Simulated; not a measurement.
# Ga₂PH (triplet): trial inputs and their diagnosis

2 inputs are run for Ga₂PH (triplet) as typed; the log has to tell whether the result can be used and what must change.

Program: an electronic-structure code, Gaussian basis. Level of theory: the settings change from run to run. These are calculated values, not measurements.

25 further runs of the same task are left out: 1 for a known fault of the program, 13 that didn't finish, 11 set aside as unsound or not needed.

## (1) What is computed

The geometry is a PBE0/def2-TZVP stationary point (not a proven minimum). No spin-orbit coupling is included. The filled d shell of Ga may be among the frozen orbitals whatever the setting's name suggests; the logs give the count.

4 atoms, charge 0, spin multiplicity 3.

Atoms are counted from 1 here; the program's logs count them from 0.

Bond lengths: Ga1–Ga2 2.628 Å, Ga1–H4 1.924 Å, Ga2–P3 2.359 Å, Ga2–H4 1.850 Å. Angles: Ga2–Ga1–H4 44.7°, Ga1–Ga2–P3 151.8°, Ga1–Ga2–H4 47.1°, P3–Ga2–H4 104.7°, Ga1–H4–Ga2 88.2°.

## (2) Input 1

File in.yaml:

```yaml
crystal:
  periodic: [false, false, false]
  atoms:
    - {symbol: Ga, position_ang: [0.000000, 0.151489, 1.932551]}
    - {symbol: Ga, position_ang: [0.000000, -0.335749, -0.649438]}
    - {symbol: P, position_ang: [0.000000, 0.374792, -2.899333]}
    - {symbol: H, position_ang: [0.000000, 1.228698, 0.338030]}
basis:
  gaussian: {orbitals: cc-pVDZ}
magnetization: {spin_polarized: false, initial_magnetization: 10}
correlation: {method: ccsd, electrons: outside_noble_gas}
scf: {lower_state_search: off}
output: {forces: true}
```

Launch:

```sh
$ dft run in.yaml --threads 1 --pin off --events-out ev --progress --plain --max-ram 2393MiB
```

Log (excerpt; [...] marks lines left out):

```text
Functional definition: HF
  name "HF"
  cite "Fock, Z. Phys. 61, 126 (1930) doi:10.1007/BF01340294"
  parent pbe
[...]
882 factors; integrals over basis functions are off by at most 1.0e-3 eV
[...]
mean field -113938.81963994 eV, -4187.1743912620 hartree, gradient 1.8e-6 eV, S^2 30.000000; 0 other end points of the search recorded, 0 dependent functions left out
33 core orbitals not correlated: weight in the atoms' cores, before any rotation towards them, 0.997 or more for the frozen orbitals, at most 0.005 for the correlated occupied ones
reference -113938.81963994 eV, -4187.1743912620 hartree; 11, 1 occupied and 33, 43 virtual orbitals, 882 factors
second order -2.77961733 eV of doubles, -0.01068757 eV of singles
cycle   1  -3.34458073 eV  change   -5.5e-1 eV  update   6.3e-2
[...]
cycle  16  -3.53732352 eV  change   -1.2e-7 eV  update   1.3e-7
[...]
Total energy: -113942.35696346 eV, -4187.3043855038 hartree
Atom 0 at     0.000000     0.151489     1.932551 Å, force     0.000000    -0.275182     4.689514 eV/Å
Atom 1 at     0.000000    -0.335749    -0.649438 Å, force     0.000000    -3.170927     0.292484 eV/Å
Atom 2 at     0.000000     0.374792    -2.899333 Å, force     0.000000     1.290195    -4.713326 eV/Å
Atom 3 at     0.000000     1.228698     0.338030 Å, force    -0.000000     2.155914    -0.268673 eV/Å
Dipole moment:    -0.000000     0.305537    -1.192075 e Å
Checks for a lower state left out: starts, cluster_reference, orbital_swaps, neighbouring_geometries, increment
```

It took 9 s on 1 thread of Intel Xeon Platinum 8375C at 2.90GHz, shared host; peak memory 0.29 GiB.

What is wrong: The run converged, which proves nothing about the input. Far too many unpaired electrons are asked for. Its energy belongs to the state of multiplicity 11, not to the triplet that was meant. To mend it, set initial_magnetization to that of the wanted state.

## (3) Input 2

File in.yaml:

```yaml
crystal:
  periodic: [false, false, false]
  atoms:
    - {symbol: Ga, position_ang: [0.000000, 0.151489, 1.932551]}
    - {symbol: Ga, position_ang: [0.000000, -0.335749, -0.649438]}
    - {symbol: P, position_ang: [0.000000, 0.374792, -2.899333]}
    - {symbol: H, position_ang: [0.000000, 1.228698, 0.338030]}
basis:
  gaussian: {orbitals: def2-SVP}
magnetization: {spin_polarized: false, initial_magnetization: 2}
correlation: {method: fic_mrcisd_q, electrons: outside_noble_gas, active_space: {window: {electrons: 5, orbitals: 4}}}
```

The command is unchanged.

Log:

```text
Functional definition: HF
  name "HF"
  cite "Fock, Z. Phys. 61, 126 (1930) doi:10.1007/BF01340294"
  parent pbe
  exchange = exact_x
  correlation = 0
847 factors; integrals over basis functions are off by at most 9.8e-4 eV
mean field evaluation 1: about -113935.1400 eV, gradient 1.5e1 eV
mean field evaluation 2: about -113935.1477 eV, gradient 1.5e1 eV
mean field evaluation 4: about -113936.9873 eV, gradient 5.6e0 eV
mean field evaluation 8: about -113937.2875 eV, gradient 6.3e-1 eV
mean field evaluation 16: about -113937.2979 eV, gradient 7.2e-4 eV
mean field evaluation 32: about -113937.2979 eV, gradient 2.5e-4 eV
mean field evaluation 64: about -113934.5794 eV, gradient 7.6e0 eV
mean field evaluation 96: about -113934.8608 eV, gradient 1.6e1 eV
mean field evaluation 128: about -113935.0220 eV, gradient 5.7e0 eV
mean field evaluation 160: about -113935.8954 eV, gradient 1.3e1 eV
mean field evaluation 192: about -113937.2957 eV, gradient 6.5e-2 eV
mean field -113938.37278338 eV, -4187.1579695864 hartree, gradient 2.0e-6 eV, S^2 2.000000; 13 other end points of the search recorded, 0 dependent functions left out
reference -113938.37278338 eV, -4187.1579695864 hartree; 40, 38 occupied and 47, 49 virtual orbitals, 847 factors
Error: 5 electrons in 4 orbitals form no window around the highest filled level of the reference
```

Wall time 21 s (1 thread of Intel Xeon Platinum 8375C at 2.90GHz, shared host); peak memory 0.25 GiB.

What is wrong: The run stopped with an error. The active window can't be built from these electrons and orbitals. To mend it, choose counts that fit the spin, the electrons and the basis.

## (4) How the runs ended

```
input                   level                ended                                                               cause  time
    1    CCSD on ROHF/cc-pVDZ            converged                       far too many unpaired electrons are asked for   9 s
    2  MRCISD+Q(5,4)/def2-SVP  stopped by an error  the active window can't be built from these electrons and orbitals  21 s
```

1 converged, 1 stopped by an error. The input that converges on a wrong geometry or spin is the dangerous one: no error points at it, so geometry and ⟨S²⟩ have to be checked.
